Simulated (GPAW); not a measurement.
# GaSb3 (Fm-3m) in GPAW: reference runs, part 2 of 2

GPAW 26.7.0.

## Step 3: Single point, PBEsol (atoms moved at random, drawn with an rms of 0.05 Å)

run.py reads:

```python
from ase import Atoms
from ase.dft.bandgap import bandgap
from ase.io import write
from ase.units import GPa
from gpaw import GPAW, PW, setup_paths

setup_paths.insert(0, '.')

atoms = Atoms(['Sb', 'Sb', 'Sb', 'Ga'],
              cell=[[0.0, 3.730595, 3.730595],
                    [3.730595, 0.0, 3.730595],
                    [3.730595, 3.730595, 0.0]],
              scaled_positions=[[0.500308, 0.503498, 0.49744],
                                [0.754194, 0.753279, 0.750129],
                                [0.241854, 0.264921, 0.252363],
                                [0.006851, 0.004168, -0.005593]],
              pbc=True)

calc = GPAW(mode=PW(600),
            xc='PBEsol',
            kpts={'size': (6, 6, 6), 'gamma': True},
            occupations={'name': 'fermi-dirac', 'width': 0.05},
            nbands=38,
            convergence={'density': 1e-05, 'energy': 1e-05},
            maxiter=150,
            txt='gpaw.txt')
atoms.calc = calc
energy = atoms.get_potential_energy()
forces = atoms.get_forces()
stress = atoms.get_stress()
calc.write('gs.gpw')
write('result.traj', atoms)
print(f'Energy: {energy:.6f} eV')
print('Forces (eV/A):')
print(forces.round(4))
print('Stress (GPa):', (stress / GPa).round(3))
print('Fermi level:', round(calc.get_fermi_level(), 4), 'eV')
print(f'Gap: {bandgap(calc)[0]:.4f} eV, direct: {bandgap(calc, direct=True)[0]:.4f} eV')
```

Potentials or basis: PAW data sets generated in the run's folder for this functional, pw.

Launch:

```sh
$ gpaw-setup -f PBEsol Ga Sb
$ OMP_NUM_THREADS=1 python run.py
```

gpaw.txt:

```text
__  _  _
 | _ |_)|_||  |
 |__||  | ||/\| - 26.7.0

Input parameters:
  mode=PW(ecut=600.0),
  convergence={'density': 1e-05, 'energy': 1e-05},
  kpts=MonkhorstPack(size=(6, 6, 6), gamma=True),
  maxiter=150,
  nbands=38,
  occupations=Occupations(name='fermi-dirac', width=0.05),
  xc=XC(name='PBEsol')

Diagonalizing LCAO Hamiltonian
Converting LCAO to pw mode

                         Sb

                   Sb

             Sb

       Ga

Atoms  # Å, Bohr magnetons
|   | symbol |         x |        y |        z |    initial magnetic moments |
|---|--------|-----------|----------|----------|-----------------------------|
| 0 |     Sb |  3.734094 | 3.722194 | 3.744794 | ( 0.0000,  0.0000,  0.0000) |
| 1 |     Sb |  5.608606 | 5.612020 | 5.623771 | ( 0.0000,  0.0000,  0.0000) |
| 2 |     Sb |  1.929777 | 1.843723 | 1.890572 | ( 0.0000,  0.0000,  0.0000) |
| 3 |     Ga | -0.005316 | 0.004693 | 0.041107 | ( 0.0000,  0.0000,  0.0000) |

Unit cell  # Å
| periodic |        x |        y |        z |  lengths |    angles |
|----------|----------|----------|----------|----------|-----------|
|      yes | 0.000000 | 3.730595 | 3.730595 | 5.275858 | 60.000000 |
|      yes | 3.730595 | 0.000000 | 3.730595 | 5.275858 | 60.000000 |
|      yes | 3.730595 | 3.730595 | 0.000000 | 5.275858 | 60.000000 |

Number of symmetries: 1
Symmetry operations  # r_c * U_cc + t_c -> r_c
|   | kind |            matrix            |
|---|------|------------------------------|
| 0 |  E   |  1, 0, 0,  0, 1, 0,  0, 0, 1 |

BZ-sampling:
  Number of BZ points: 216
  Number of IBZ points: 112

  Monkhorst-Pack size: [6, 6, 6]
  Monkhorst-Pack shift: [0.08333333333333333, 0.08333333333333333, 0.08333333333333333]

K-points  # in reciprocal-cell coordinates
|     |                                coordinates |     weight |
|-----|--------------------------------------------|------------|
|   0 | (  0.00000000,   0.00000000,   0.00000000) | 0.00462963 |
|   1 | (  0.00000000,   0.00000000,   0.16666667) | 0.00925926 |
|   2 | (  0.00000000,   0.00000000,   0.33333333) | 0.00925926 |
|   3 | (  0.00000000,   0.00000000,   0.50000000) | 0.00462963 |
|   4 | (  0.00000000,   0.16666667,  -0.33333333) | 0.00925926 |
|   5 | (  0.00000000,   0.16666667,  -0.16666667) | 0.00925926 |
|   6 | (  0.00000000,   0.16666667,   0.00000000) | 0.00925926 |
|   7 | (  0.00000000,   0.16666667,   0.16666667) | 0.00925926 |
|   8 | (  0.00000000,   0.16666667,   0.33333333) | 0.00925926 |
|   9 | (  0.00000000,   0.16666667,   0.50000000) | 0.00925926 |
| ... |                                            |            |
| 111 | (  0.50000000,   0.50000000,   0.50000000) | 0.00462963 |

Plane wave coefficients: 3490
Cutoff: 600.0 eV

Spin-components: 1 (collinear spins)
Bands:           38
Projectors:      23
Spin-degeneracy: 2
Datatype:        complex128

Parallelization:
  kpt:    1
  domain: 1
  band:   1

Density:
  Valence electrons: 48.0
  Components: 1
  Grid points: [30 30 30]
  Charge: 0.0  # |e|

Potential:
  Grid points: [30 30 30]

species:
  Sb:
    name:    Antimony
    Z:       51.0
    valence: 15
    core:    36
    charge:  0.0  # [|e|]
    compensation charges:
      type: gauss
      rc: 0.36  # [Å]
      lmax: 2
    cutoffs:
      filter: 2.23  # [Å]
      core: 2.23  # [Å]
    projectors
    | kind |    occ | energy [eV] | rcut [Å] |
    |------|--------|-------------|----------|
    |   5s |  2.000 |     -12.861 |    1.154 |
    |   5p |  3.000 |      -4.846 |    1.233 |
    |   4d | 10.000 |     -33.456 |    1.196 |
    |    s |        |      14.351 |    1.154 |
    |    p |        |      22.365 |    1.233 |
    |    d |        |      -6.245 |    1.196 |

    Using partial waves for Sb as LCAO basis

  Ga:
    name:    Gallium
    Z:       31.0
    valence: 3
    core:    28
    charge:  0.0  # [|e|]
    compensation charges:
      type: gauss
      rc: 0.37  # [Å]
      lmax: 2
    cutoffs:
      filter: 2.06  # [Å]
      core: 4.17  # [Å]
    projectors
    | kind |    occ | energy [eV] | rcut [Å] |
    |------|--------|-------------|----------|
    |   4s |  2.000 |      -8.959 |    1.164 |
    |   4p |  1.000 |      -2.572 |    1.164 |
    |    s |        |      18.252 |    1.164 |
    |    p |        |      24.640 |    1.164 |
    |    d |        |       0.000 |    1.164 |

    Using partial waves for Ga as LCAO basis

Reference energy: -581458.785779  # eV

eigensolver:
  PPCG
  Converge bands: occupied
  niter=2

density mixing:
  MSR1-Mixer
  Pratt-step length: 0.05
  Maximum mixing coefficient: 0.75
  Old densities: 10
  SVD Regularization: 0.005
  Good broyden scale: 1.0
  Trust region scale: 1.0
  Backstep threshold: 4.0
  History deletion threshold: 6.0
  Fourier metric: weight=20.0, sigma=0.015

occupation numbers:
  Fermi-Dirac:
    width: 0.0500  # eV

poisson solver:
  ecut: 4800.0  # eV

xc functional:
  name: PBEsol with 2 nearest neighbor stencil

convergence criteria:
- Maximum integral of absolute [dens]ity change: 1e-05 electrons / valence electron
- Maximum [total energy] change in last 3 cyles: 1e-05 eV / valence electron
- Maximum integral of absolute [eigenst]ate change: 4e-08 eV^2 / valence electron
maximum number of iterations: 150

SCF iterations
|iter     | |      energy | eigst |  dens |
|---------|-|-------------|-------|-------|
|iter:   1| |  -16.958809 | +0.65 |       |
|iter:   2| |  -17.067926 | -1.32 | -1.71 |
|iter:   3| |  -17.053124 | -2.28 | -1.72 |
|iter:   4| |  -17.034020 | -3.21 | -2.13 |
|iter:   5| |  -17.031192 | -4.38 | -2.32 |
|iter:   6| |  -17.030893 | -4.82 | -2.76 |
|iter:   7| |  -17.030920c| -5.82 | -3.40 |
|iter:   8| |  -17.030919c| -6.49 | -3.77 |
|iter:   9| |  -17.030919c| -7.76c| -4.64 |
|iter:  10| |  -17.030919c| -7.85c| -5.02c|

Converged in 10 steps
Energy contributions relative to reference atoms: (reference = -581458.785779)

Energy contributions:
  Kinetic:          -4.871376
  Coulomb:           3.189985
  Zero:              0.497926
  External:          0.000000
  Xc:              -15.829921
  Entropy:          -0.035067
  Spinorbit:         0.000000
  ----------------------------
  Free energy:     -17.048453
  Extrapolated:    -17.030919

dipole moment: (0.340277, 0.025185, -18.455559)  # |e|*Ang

Fermi level: 7.251
Eigenvalues  # (at kpt = [0.000, 0.000, 0.000])
| band index |      eig [eV] | occ [0-2] |
|------------|---------------|-----------|
|          0 |       -22.143 |     2.000 |
|        ... |               |           |
|         20 |         4.542 |     2.000 |
|         21 |         4.568 |     2.000 |
|         22 |         4.679 |     2.000 |
|         23 |         4.777 |     2.000 |
|         24 |         4.867 |     2.000 |
|         25 |         6.329 |     2.000 |
[... 8 lines left out ...]
|         34 |        19.125 |     0.000 |
|         35 |        19.131 |     0.000 |
|        ... |               |           |
|         37 |        20.690 |     0.000 |

No gap
No difference between direct/indirect transitions

Forces  # eV/Ang
|        x |        y |        z |
|----------|----------|----------|
| -0.00804 |  0.01105 |  0.01761 |  # Sb   0
|  0.03694 | -0.02118 | -0.00736 |  # Sb   1
| -0.02067 |  0.01707 |  0.00211 |  # Sb   2
| -0.00814 | -0.00685 | -0.01249 |  # Ga   3

Stress tensor  # eV/Ang^3
|        x |         y |         z |
|----------|-----------|-----------|
| 0.023301 |  0.000072 |  0.001714 |
| 0.000072 |  0.023233 | -0.002393 |
| 0.001714 | -0.002393 |  0.023367 |

# Writing to gs.gpw (mode='')
```

Results:

* Free energy: -17.0485 eV
* Pressure: -3.7 GPa
* Largest force: 0.043 eV/Å
* Band gap on the k mesh: none (metal or under the smearing width)

Forces in eV/Å, atoms in the order of the input:
```
Sb  -0.008  0.011  0.018
Sb   0.037 -0.021 -0.007
Sb  -0.021  0.017  0.002
Ga  -0.008 -0.007 -0.012
```

Stress tensor (GPa, compression positive):
```
-3.73 -0.01 -0.27
-0.01 -3.72  0.38
-0.27  0.38 -3.74
```

Levels at points of the mesh, in eV from the Fermi level:
```
           k point  band 21  band 22  band 23  band 24  band 25  band 26  band 27  band 28
(0.00, 0.00, 0.00)    -2.71    -2.68    -2.57    -2.47    -2.38    -0.92    -0.81    -0.69
(0.00, 0.00, 0.50)    -3.57    -2.81    -2.63    -0.50    -0.17     1.91     1.99     2.80
(0.00, 0.50, 0.00)    -3.60    -2.80    -2.69    -0.46    -0.19     1.97     2.02     2.80
(0.00, 0.50, 0.50)    -5.26     0.47     0.81     0.91     0.94     1.74     1.79     1.95
(0.50, 0.00, 0.00)    -3.62    -2.74    -2.63    -0.56    -0.13     1.86     1.90     2.85
(0.50, 0.00, 0.50)    -5.26     0.47     0.81     0.93     0.96     1.73     1.77     1.96
(0.50, 0.50, 0.00)    -5.27     0.47     0.81     0.94     0.95     1.72     1.77     1.97
(0.50, 0.50, 0.50)    -3.57    -2.80    -2.62    -0.51    -0.16     1.89     1.96     2.81
```

## Step 4: Equation of state, PBEsol

run.py reads:

```python
from ase import Atoms
from ase.eos import EquationOfState
from ase.io import Trajectory
from ase.units import GPa
from gpaw import GPAW, PW, setup_paths

setup_paths.insert(0, '.')

atoms = Atoms(['Sb', 'Sb', 'Sb', 'Ga'],
              cell=[[0.0, 3.730595, 3.730595],
                    [3.730595, 0.0, 3.730595],
                    [3.730595, 3.730595, 0.0]],
              scaled_positions=[[0.5, 0.5, 0.5],
                                [0.75, 0.75, 0.75],
                                [0.25, 0.25, 0.25],
                                [0.0, 0.0, 0.0]],
              pbc=True)

traj = Trajectory('eos.traj', 'w')
volumes, energies = [], []
for x in [0.94, 0.96, 0.98, 1.0, 1.02, 1.04, 1.06]:
    a = atoms.copy()
    a.set_cell(atoms.cell * x**(1 / 3), scale_atoms=True)
    calc = GPAW(mode=PW(600),
                xc='PBEsol',
                kpts={'size': (6, 6, 6), 'gamma': True},
                occupations={'name': 'fermi-dirac', 'width': 0.05},
                nbands=38,
                convergence={'density': 1e-05, 'energy': 1e-05},
                maxiter=150,
                txt=f'eos-{x:.2f}.txt')
    a.calc = calc
    energies.append(a.get_potential_energy(force_consistent=True))
    volumes.append(a.get_volume())
    p = -a.get_stress()[:3].mean() / GPa
    calc.write(f'eos-{x:.2f}.gpw')
    traj.write(a)
    print(f'{x:.2f} {volumes[-1]:10.4f} A^3 {energies[-1]:14.6f} eV {p:9.3f} GPa', flush=True)

v0, e0, B = EquationOfState(volumes, energies, eos='birchmurnaghan').fit()
print(f'V0 = {v0:.4f} A^3, E0 = {e0:.6f} eV, B0 = {B / GPa:.2f} GPa')
```

Potentials or basis: PAW data sets generated in the run's folder for this functional, pw.

Launch:

```sh
$ gpaw-setup -f PBEsol Ga Sb
$ OMP_NUM_THREADS=1 python run.py
```

Output:

```text
__  _  _
 | _ |_)|_||  |
 |__||  | ||/\| - 26.7.0

Input parameters:
  mode=PW(ecut=600.0),
  convergence={'density': 1e-05, 'energy': 1e-05},
  kpts=MonkhorstPack(size=(6, 6, 6), gamma=True),
  maxiter=150,
  nbands=38,
  occupations=Occupations(name='fermi-dirac', width=0.05),
  xc=XC(name='PBEsol')

Diagonalizing LCAO Hamiltonian
Converting LCAO to pw mode

                        Sb

                  Sb

             Sb

       Ga

Atoms  # Å, Bohr magnetons
|   | symbol |        x |        y |        z |    initial magnetic moments |
|---|--------|----------|----------|----------|-----------------------------|
| 0 |     Sb | 3.680175 | 3.680175 | 3.680175 | ( 0.0000,  0.0000,  0.0000) |
| 1 |     Sb | 5.520263 | 5.520263 | 5.520263 | ( 0.0000,  0.0000,  0.0000) |
| 2 |     Sb | 1.840088 | 1.840088 | 1.840088 | ( 0.0000,  0.0000,  0.0000) |
| 3 |     Ga | 0.000000 | 0.000000 | 0.000000 | ( 0.0000,  0.0000,  0.0000) |

Unit cell  # Å
| periodic |        x |        y |        z |  lengths |    angles |
[... 197 lines left out ...]
|iter:   6| |  -17.105514 | -4.85 | -2.73 |
|iter:   7| |  -17.105554c| -5.79 | -3.45 |
|iter:   8| |  -17.105552c| -6.67 | -3.89 |
|iter:   9| |  -17.105552c| -7.49c| -4.78 |
|iter:  10| |  -17.105552c| -7.76c| -5.28c|

Converged in 10 steps
Energy contributions relative to reference atoms: (reference = -581458.785779)

Energy contributions:
  Kinetic:           0.417337
  Coulomb:          -0.718317
  Zero:              0.486123
  External:          0.000000
  Xc:              -17.272889
  Entropy:          -0.035609
  Spinorbit:         0.000000
  ----------------------------
  Free energy:     -17.123356
  Extrapolated:    -17.105552

dipole moment: (-19.032030, -19.032030, -19.032030)  # |e|*Ang

Fermi level: 7.743
Eigenvalues  # (at kpt = [0.000, 0.000, 0.000])
| band index |      eig [eV] | occ [0-2] |
|------------|---------------|-----------|
|          0 |       -21.682 |     2.000 |
|        ... |               |           |
|         20 |         4.921 |     2.000 |
|         21 |         4.921 |     2.000 |
|         22 |         5.108 |     2.000 |
|         23 |         5.108 |     2.000 |
|         24 |         5.108 |     2.000 |
|         25 |         6.842 |     2.000 |
[... 8 lines left out ...]
|         34 |        19.845 |     0.000 |
|         35 |        19.854 |     0.000 |
|        ... |               |           |
|         37 |        21.325 |     0.000 |

No gap
No difference between direct/indirect transitions

Stress tensor  # eV/Ang^3
|         x |         y |         z |
|-----------|-----------|-----------|
|  0.011989 | -0.000000 |  0.000000 |
| -0.000000 |  0.011989 | -0.000000 |
|  0.000000 | -0.000000 |  0.011989 |

# Writing to eos-0.96.gpw (mode='')
```

stdout:

```text
0.94    97.6095 A^3     -17.140748 eV    -0.785 GPa
0.96    99.6863 A^3     -17.123356 eV    -1.921 GPa
0.98   101.7631 A^3     -17.092333 eV    -2.897 GPa
1.00   103.8399 A^3     -17.049416 eV    -3.760 GPa
1.02   105.9167 A^3     -16.995756 eV    -4.544 GPa
1.04   107.9935 A^3     -16.932415 eV    -5.263 GPa
1.06   110.0703 A^3     -16.860186 eV    -5.919 GPa
<dir> UserWarning: The minimum volume of your fit is not in your volumes.  You may not have a minimum in your dataset!
  warnings.warn(
V0 = 96.2189 A^3, E0 = -17.144282 eV, B0 = 57.17 GPa
```

Results:

| Property | Result |
| --- | --- |
| Equilibrium volume | 24.05 Å³/atom (rough: see the caveat) |
| Bulk modulus | 57 GPa (rough) |

Energy against volume, from the lowest point:
```
volume (Å³/atom)  energy (meV/atom)
          24.402               0.00
          24.922               4.35
          25.441              12.10
          25.960              22.83
          26.479              36.25
          26.998              52.08
          27.518              70.14
```

Caveat: the minimum lies near or beyond the end of the volumes run.

## Step 5: Overview

```tsv
task	cell	gap on the mesh (eV)	pressure (GPa)
single point	as given	none	-3.8
single point	atoms moved at random, drawn with an rms of 0.05 Å	none	-3.7
equation of state	as given	-	-
```

Alike in all rows: level PBEsol; potentials or basis PAW data sets generated in the run's folder for this functional, pw; no spin polarisation; k mesh 6 × 6 × 6; cutoff (eV) 600; smearing fermi-dirac 0.05 eV.

Caveats: the minimum lies near or beyond the end of the volumes run (some runs).

Absolute energies hang on the potentials; compare differences alone.
